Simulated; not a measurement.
# GaSiH (triplet): PBE, BLYP, r2SCAN, B97M-V, PBE0, B3LYP over vertical spin and charge gaps, def2-QZVPP, part 2 of 3

Gaussian basis; def2-QZVPP, all electrons in the functionals. Earlier steps stand in the parts before.

## (15) r2SCAN, charge 1, doublet

File in.yaml:

```yaml
crystal:
  periodic: [false, false, false]
  atoms:
    - {symbol: Si, position_ang: [0.000000, 0.000000, 2.057200]}
    - {symbol: Ga, position_ang: [0.000000, 0.000000, -0.240000]}
    - {symbol: H, position_ang: [0.000000, 0.000000, -1.817200]}
basis:
  gaussian: {orbitals: "def2-QZVPP.json"}
total_charge: 1
magnetization: {spin_polarized: true, initial_magnetization: 1}
hamiltonian: {xc: {name: r2SCAN}}
```

On the command line:

```
$ dft run in.yaml --threads 1 --pin off --events-out ev --progress --plain --max-ram 2393MiB
```

What it wrote (excerpt; [...] marks lines left out):

```text
Functional definition: r2SCAN
  name "r2SCAN"
  cite "Furness, Kaplan, Ning, Perdew & Sun, J. Phys. Chem. Lett. 11, 8208 (2020) doi:10.1021/acs.jpclett.0c02405"
  cite "Furness, Kaplan, Ning, Perdew & Sun, J. Phys. Chem. Lett. 11, 9248 (2020) doi:10.1021/acs.jpclett.0c03077"
  parent r2scan
[...]
928 factors; their error is unknown
[...]
mean field -60261.99397692 eV, -2214.5874316051 hartree, gradient 2.4e-5 eV, S^2 0.957273; 11 other end points of the search recorded, 0 dependent functions left out
reference -60261.99399586 eV, -2214.5874323013 hartree; 23, 22 occupied and 166, 167 virtual orbitals, 928 factors
Total energy: -60261.99399586 eV, -2214.5874323013 hartree
```

Run time: 99 s. Hardware: 1 thread of Arm Neoverse V1, shared host; peak memory 0.53 GiB.

From the report: ⟨S²⟩ of the determinant 0.957 (pure doublet: 0.75).

From charge 0, triplet: +772.3 kJ/mol.

## (16) r2SCAN, charge 1, quartet

in.yaml: that of step 15 with these lines changed.

```diff
@@ -9,3 +9,3 @@
 total_charge: 1
-magnetization: {spin_polarized: true, initial_magnetization: 1}
+magnetization: {spin_polarized: true, initial_magnetization: 3}
 hamiltonian: {xc: {name: r2SCAN}}
```

Launched as before.

What it wrote (excerpt; [...] marks lines left out):

```text
Functional definition: r2SCAN
  name "r2SCAN"
  cite "Furness, Kaplan, Ning, Perdew & Sun, J. Phys. Chem. Lett. 11, 8208 (2020) doi:10.1021/acs.jpclett.0c02405"
  cite "Furness, Kaplan, Ning, Perdew & Sun, J. Phys. Chem. Lett. 11, 9248 (2020) doi:10.1021/acs.jpclett.0c03077"
  parent r2scan
[...]
928 factors; their error is unknown
[...]
mean field -60261.40569439 eV, -2214.5658126209 hartree, gradient 3.2e-5 eV, S^2 3.754322; 0 other end points of the search recorded, 0 dependent functions left out
reference -60261.40571448 eV, -2214.5658133592 hartree; 24, 21 occupied and 165, 168 virtual orbitals, 928 factors
Total energy: -60261.40571448 eV, -2214.5658133592 hartree
```

Run time: 15 s. Hardware: 1 thread of Arm Neoverse V1, shared host; peak memory 0.27 GiB.

From the report: ⟨S²⟩ of the determinant 3.754 (pure quartet: 3.75).

From charge 0, triplet: +829.1 kJ/mol.

## (17) B97M-V, charge 0, triplet

in.yaml: that of step 16 with these lines changed.

```diff
@@ -8,4 +8,3 @@
   gaussian: {orbitals: "def2-QZVPP.json"}
-total_charge: 1
-magnetization: {spin_polarized: true, initial_magnetization: 3}
-hamiltonian: {xc: {name: r2SCAN}}
+magnetization: {spin_polarized: true, initial_magnetization: 2}
+hamiltonian: {xc: {name: B97M-V}}
```

The command is unchanged.

What it wrote (excerpt; [...] marks lines left out):

```text
Functional definition: B97M-V
  name "B97M-V"
  cite "Mardirossian & Head-Gordon, J. Chem. Phys. 142, 074111 (2015) doi:10.1063/1.4907719"
  cite "Becke, J. Chem. Phys. 107, 8554 (1997) doi:10.1063/1.475007"
  cite "Vydrov & Van Voorhis, J. Chem. Phys. 133, 244103 (2010) doi:10.1063/1.3521275"
  # Of w^i u^j: cxij and so on, Table III.
[...]
  gx(w, u) = cx00 + cx01*u + cx02*u^2 + (cx10 + cx11*u)*w
[...]
  gos(w, u) = cos00 + cos01*u + cos03*u^3 + cos10*w + cos32*w^3*u^2
[...]
      + integral(e_c_pw_mod_opposite_spin*gos(b97_w_opposite, b97_u_opposite)) + vv10(b, c)
928 factors; their error is unknown
[...]
mean field -60258.94795826 eV, -2214.4754924841 hartree, gradient 4.5e-5 eV, S^2 2.008198; 0 other end points of the search recorded, 0 dependent functions left out
reference -60258.94801919 eV, -2214.4754947234 hartree; 24, 22 occupied and 165, 167 virtual orbitals, 928 factors
Total energy: -60258.94801919 eV, -2214.4754947234 hartree
```

Wall time 20 s (1 thread of Arm Neoverse V1, shared host); peak memory 0.33 GiB.

From the report: ⟨S²⟩ of the determinant 2.008 (pure triplet: 2.00).

## (18) B97M-V, charge 0, singlet

in.yaml: that of step 17 with these lines changed.

```diff
@@ -8,3 +8,3 @@
   gaussian: {orbitals: "def2-QZVPP.json"}
-magnetization: {spin_polarized: true, initial_magnetization: 2}
+magnetization: {spin_polarized: true, initial_magnetization: 0}
 hamiltonian: {xc: {name: B97M-V}}
```

Launched as before.

What it wrote (excerpt; [...] marks lines left out):

```text
Functional definition: B97M-V
  name "B97M-V"
  cite "Mardirossian & Head-Gordon, J. Chem. Phys. 142, 074111 (2015) doi:10.1063/1.4907719"
  cite "Becke, J. Chem. Phys. 107, 8554 (1997) doi:10.1063/1.475007"
  cite "Vydrov & Van Voorhis, J. Chem. Phys. 133, 244103 (2010) doi:10.1063/1.3521275"
  # Of w^i u^j: cxij and so on, Table III.
[...]
  gx(w, u) = cx00 + cx01*u + cx02*u^2 + (cx10 + cx11*u)*w
[...]
  gos(w, u) = cos00 + cos01*u + cos03*u^3 + cos10*w + cos32*w^3*u^2
[...]
      + integral(e_c_pw_mod_opposite_spin*gos(b97_w_opposite, b97_u_opposite)) + vv10(b, c)
928 factors; their error is unknown
[...]
mean field -60258.71448819 eV, -2214.4669126175 hartree, gradient 1.2e-5 eV, S^2 1.008166; 8 other end points of the search recorded, 0 dependent functions left out
reference -60258.71454575 eV, -2214.4669147325 hartree; 23, 23 occupied and 166, 166 virtual orbitals, 928 factors
Total energy: -60258.71454575 eV, -2214.4669147325 hartree
```

Run time: 1.9 min. Hardware: 1 thread of Arm Neoverse V1, shared host; peak memory 0.56 GiB.

From the report: ⟨S²⟩ of the determinant 1.008 (pure singlet: 0.00). The determinant is far from a pure spin state, so its energy mixes those of several spin states (harmless only where they are near-degenerate, as at dissociation).

From charge 0, triplet: +22.5 kJ/mol.

## (19) B97M-V, charge 0, quintet

in.yaml: that of step 18 with these lines changed.

```diff
@@ -8,3 +8,3 @@
   gaussian: {orbitals: "def2-QZVPP.json"}
-magnetization: {spin_polarized: true, initial_magnetization: 0}
+magnetization: {spin_polarized: true, initial_magnetization: 4}
 hamiltonian: {xc: {name: B97M-V}}
```

Same command.

What it wrote (excerpt; [...] marks lines left out):

```text
Functional definition: B97M-V
  name "B97M-V"
  cite "Mardirossian & Head-Gordon, J. Chem. Phys. 142, 074111 (2015) doi:10.1063/1.4907719"
  cite "Becke, J. Chem. Phys. 107, 8554 (1997) doi:10.1063/1.475007"
  cite "Vydrov & Van Voorhis, J. Chem. Phys. 133, 244103 (2010) doi:10.1063/1.3521275"
  # Of w^i u^j: cxij and so on, Table III.
[...]
  gx(w, u) = cx00 + cx01*u + cx02*u^2 + (cx10 + cx11*u)*w
[...]
  gos(w, u) = cos00 + cos01*u + cos03*u^3 + cos10*w + cos32*w^3*u^2
[...]
      + integral(e_c_pw_mod_opposite_spin*gos(b97_w_opposite, b97_u_opposite)) + vv10(b, c)
928 factors; their error is unknown
[...]
mean field -60255.49688115 eV, -2214.3486677397 hartree, gradient 1.5e-5 eV, S^2 6.003776; 7 other end points of the search recorded, 0 dependent functions left out
reference -60255.49694352 eV, -2214.3486700315 hartree; 25, 21 occupied and 164, 168 virtual orbitals, 928 factors
Total energy: -60255.49694352 eV, -2214.3486700315 hartree
```

Wall time 77 s (1 thread of Arm Neoverse V1, shared host); peak memory 0.5 GiB.

From the report: ⟨S²⟩ of the determinant 6.004 (pure quintet: 6.00).

From charge 0, triplet: +333.0 kJ/mol.

## (20) B97M-V, charge 1, doublet

in.yaml: that of step 19 with these lines changed.

```diff
@@ -8,3 +8,4 @@
   gaussian: {orbitals: "def2-QZVPP.json"}
-magnetization: {spin_polarized: true, initial_magnetization: 4}
+total_charge: 1
+magnetization: {spin_polarized: true, initial_magnetization: 1}
 hamiltonian: {xc: {name: B97M-V}}
```

Same command.

What it wrote (excerpt; [...] marks lines left out):

```text
Functional definition: B97M-V
  name "B97M-V"
  cite "Mardirossian & Head-Gordon, J. Chem. Phys. 142, 074111 (2015) doi:10.1063/1.4907719"
  cite "Becke, J. Chem. Phys. 107, 8554 (1997) doi:10.1063/1.475007"
  cite "Vydrov & Van Voorhis, J. Chem. Phys. 133, 244103 (2010) doi:10.1063/1.3521275"
  # Of w^i u^j: cxij and so on, Table III.
[...]
  gx(w, u) = cx00 + cx01*u + cx02*u^2 + (cx10 + cx11*u)*w
[...]
  gos(w, u) = cos00 + cos01*u + cos03*u^3 + cos10*w + cos32*w^3*u^2
[...]
      + integral(e_c_pw_mod_opposite_spin*gos(b97_w_opposite, b97_u_opposite)) + vv10(b, c)
928 factors; their error is unknown
[...]
mean field -60251.09560775 eV, -2214.1869239255 hartree, gradient 1.6e-5 eV, S^2 0.754347; 5 other end points of the search recorded, 0 dependent functions left out
reference -60251.09567458 eV, -2214.1869263815 hartree; 23, 22 occupied and 166, 167 virtual orbitals, 928 factors
Total energy: -60251.09567458 eV, -2214.1869263815 hartree
```

Run time: 66 s. Hardware: 1 thread of Arm Neoverse V1, shared host; peak memory 0.56 GiB.

From the report: ⟨S²⟩ of the determinant 0.754 (pure doublet: 0.75).

From charge 0, triplet: +757.6 kJ/mol.

## (21) B97M-V, charge 1, quartet

in.yaml: that of step 20 with these lines changed.

```diff
@@ -9,3 +9,3 @@
 total_charge: 1
-magnetization: {spin_polarized: true, initial_magnetization: 1}
+magnetization: {spin_polarized: true, initial_magnetization: 3}
 hamiltonian: {xc: {name: B97M-V}}
```

The command is unchanged.

What it wrote (excerpt; [...] marks lines left out):

```text
Functional definition: B97M-V
  name "B97M-V"
  cite "Mardirossian & Head-Gordon, J. Chem. Phys. 142, 074111 (2015) doi:10.1063/1.4907719"
  cite "Becke, J. Chem. Phys. 107, 8554 (1997) doi:10.1063/1.475007"
  cite "Vydrov & Van Voorhis, J. Chem. Phys. 133, 244103 (2010) doi:10.1063/1.3521275"
  # Of w^i u^j: cxij and so on, Table III.
[...]
  gx(w, u) = cx00 + cx01*u + cx02*u^2 + (cx10 + cx11*u)*w
[...]
  gos(w, u) = cos00 + cos01*u + cos03*u^3 + cos10*w + cos32*w^3*u^2
[...]
      + integral(e_c_pw_mod_opposite_spin*gos(b97_w_opposite, b97_u_opposite)) + vv10(b, c)
928 factors; their error is unknown
[...]
mean field -60250.29357494 eV, -2214.1574497634 hartree, gradient 1.9e-5 eV, S^2 3.752662; 0 other end points of the search recorded, 0 dependent functions left out
reference -60250.29364532 eV, -2214.1574523496 hartree; 24, 21 occupied and 165, 168 virtual orbitals, 928 factors
Total energy: -60250.29364532 eV, -2214.1574523496 hartree
```

Run time: 20 s. Hardware: 1 thread of Arm Neoverse V1, shared host; peak memory 0.34 GiB.

From the report: ⟨S²⟩ of the determinant 3.753 (pure quartet: 3.75).

From charge 0, triplet: +835.0 kJ/mol.

## (22) PBE0, charge 0, triplet

in.yaml: that of step 21 with these lines changed.

```diff
@@ -8,4 +8,4 @@
   gaussian: {orbitals: "def2-QZVPP.json"}
-total_charge: 1
-magnetization: {spin_polarized: true, initial_magnetization: 3}
-hamiltonian: {xc: {name: B97M-V}}
+magnetization: {spin_polarized: true, initial_magnetization: 2}
+hamiltonian: {xc: {name: PBE0}}
+output: {orbitals: {seedname: orbitals}}
```

Same command.

What it wrote (excerpt; [...] marks lines left out):

```text
Functional definition: PBE0
  name "PBE0"
  cite "Adamo & Barone, J. Chem. Phys. 110, 6158 (1999) doi:10.1063/1.478522"
  cite "Perdew, Burke & Ernzerhof, Phys. Rev. Lett. 77, 3865 (1996) doi:10.1103/PhysRevLett.77.3865"
  parent pbe
[...]
1015 factors; their error is unknown
[...]
mean field -60260.81910639 eV, -2214.5442559096 hartree, gradient 4.2e-5 eV, S^2 2.008395; 0 other end points of the search recorded, 0 dependent functions left out
reference -60260.81913912 eV, -2214.5442571125 hartree; 24, 22 occupied and 165, 167 virtual orbitals, 1015 factors
Total energy: -60260.81913912 eV, -2214.5442571125 hartree
```

It took 11 s on 1 thread of Arm Neoverse V1, shared host; peak memory 0.45 GiB.

From the report: ⟨S²⟩ of the determinant 2.008 (pure triplet: 2.00).

## (23) PBE0, charge 0, singlet

in.yaml: that of step 22 with these lines changed.

```diff
@@ -8,3 +8,3 @@
   gaussian: {orbitals: "def2-QZVPP.json"}
-magnetization: {spin_polarized: true, initial_magnetization: 2}
+magnetization: {spin_polarized: true, initial_magnetization: 0}
 hamiltonian: {xc: {name: PBE0}}
```

The command is unchanged.

What it wrote (excerpt; [...] marks lines left out):

```text
Functional definition: PBE0
  name "PBE0"
  cite "Adamo & Barone, J. Chem. Phys. 110, 6158 (1999) doi:10.1063/1.478522"
  cite "Perdew, Burke & Ernzerhof, Phys. Rev. Lett. 77, 3865 (1996) doi:10.1103/PhysRevLett.77.3865"
  parent pbe
[...]
1015 factors; their error is unknown
[...]
mean field -60260.61878498 eV, -2214.5368942335 hartree, gradient 2.0e-5 eV, S^2 1.011719; 5 other end points of the search recorded, 0 dependent functions left out
reference -60260.61881550 eV, -2214.5368953550 hartree; 23, 23 occupied and 166, 166 virtual orbitals, 1015 factors
Total energy: -60260.61881550 eV, -2214.5368953550 hartree
```

Run time: 59 s. Hardware: 1 thread of Arm Neoverse V1, shared host; peak memory 0.61 GiB.

From the report: ⟨S²⟩ of the determinant 1.012 (pure singlet: 0.00). The determinant is far from a pure spin state, so its energy mixes those of several spin states (harmless only where they are near-degenerate, as at dissociation).

From charge 0, triplet: +19.3 kJ/mol.

## (24) PBE0, charge 0, quintet

in.yaml: that of step 23 with these lines changed.

```diff
@@ -8,3 +8,3 @@
   gaussian: {orbitals: "def2-QZVPP.json"}
-magnetization: {spin_polarized: true, initial_magnetization: 0}
+magnetization: {spin_polarized: true, initial_magnetization: 4}
 hamiltonian: {xc: {name: PBE0}}
```

Launched as before.

What it wrote (excerpt; [...] marks lines left out):

```text
Functional definition: PBE0
  name "PBE0"
  cite "Adamo & Barone, J. Chem. Phys. 110, 6158 (1999) doi:10.1063/1.478522"
  cite "Perdew, Burke & Ernzerhof, Phys. Rev. Lett. 77, 3865 (1996) doi:10.1103/PhysRevLett.77.3865"
  parent pbe
[...]
1015 factors; their error is unknown
[...]
mean field -60257.62003258 eV, -2214.4266921153 hartree, gradient 8.1e-6 eV, S^2 6.003592; 6 other end points of the search recorded, 0 dependent functions left out
reference -60257.62006534 eV, -2214.4266933193 hartree; 25, 21 occupied and 164, 168 virtual orbitals, 1015 factors
Total energy: -60257.62006534 eV, -2214.4266933193 hartree
```

It took 53 s on 1 thread of Arm Neoverse V1, shared host; peak memory 0.49 GiB.

From the report: ⟨S²⟩ of the determinant 6.004 (pure quintet: 6.00).

From charge 0, triplet: +308.7 kJ/mol.

## (25) PBE0, charge 1, doublet

in.yaml: that of step 24 with these lines changed.

```diff
@@ -8,3 +8,4 @@
   gaussian: {orbitals: "def2-QZVPP.json"}
-magnetization: {spin_polarized: true, initial_magnetization: 4}
+total_charge: 1
+magnetization: {spin_polarized: true, initial_magnetization: 1}
 hamiltonian: {xc: {name: PBE0}}
```

Launched as before.

What it wrote (excerpt; [...] marks lines left out):

```text
Functional definition: PBE0
  name "PBE0"
  cite "Adamo & Barone, J. Chem. Phys. 110, 6158 (1999) doi:10.1063/1.478522"
  cite "Perdew, Burke & Ernzerhof, Phys. Rev. Lett. 77, 3865 (1996) doi:10.1103/PhysRevLett.77.3865"
  parent pbe
[...]
1015 factors; their error is unknown
[...]
mean field -60252.96827956 eV, -2214.2557433449 hartree, gradient 3.7e-6 eV, S^2 0.755602; 1 other end points of the search recorded, 0 dependent functions left out
reference -60252.96831385 eV, -2214.2557446053 hartree; 23, 22 occupied and 166, 167 virtual orbitals, 1015 factors
Total energy: -60252.96831385 eV, -2214.2557446053 hartree
```

Wall time 25 s (1 thread of Arm Neoverse V1, shared host); peak memory 0.65 GiB.

From the report: ⟨S²⟩ of the determinant 0.756 (pure doublet: 0.75).

From charge 0, triplet: +757.5 kJ/mol.

## (26) PBE0, charge 1, quartet

in.yaml: that of step 25 with these lines changed.

```diff
@@ -9,3 +9,3 @@
 total_charge: 1
-magnetization: {spin_polarized: true, initial_magnetization: 1}
+magnetization: {spin_polarized: true, initial_magnetization: 3}
 hamiltonian: {xc: {name: PBE0}}
```

Launched as before.

What it wrote (excerpt; [...] marks lines left out):

```text
Functional definition: PBE0
  name "PBE0"
  cite "Adamo & Barone, J. Chem. Phys. 110, 6158 (1999) doi:10.1063/1.478522"
  cite "Perdew, Burke & Ernzerhof, Phys. Rev. Lett. 77, 3865 (1996) doi:10.1103/PhysRevLett.77.3865"
  parent pbe
[...]
1015 factors; their error is unknown
[...]
mean field -60252.20748909 eV, -2214.2277848108 hartree, gradient 4.7e-5 eV, S^2 3.753459; 0 other end points of the search recorded, 0 dependent functions left out
reference -60252.20752639 eV, -2214.2277861816 hartree; 24, 21 occupied and 165, 168 virtual orbitals, 1015 factors
Total energy: -60252.20752639 eV, -2214.2277861816 hartree
```

Run time: 9.5 s. Hardware: 1 thread of Arm Neoverse V1, shared host; peak memory 0.44 GiB.

From the report: ⟨S²⟩ of the determinant 3.753 (pure quartet: 3.75).

From charge 0, triplet: +830.9 kJ/mol.

(Continued in part 3 of 3.)
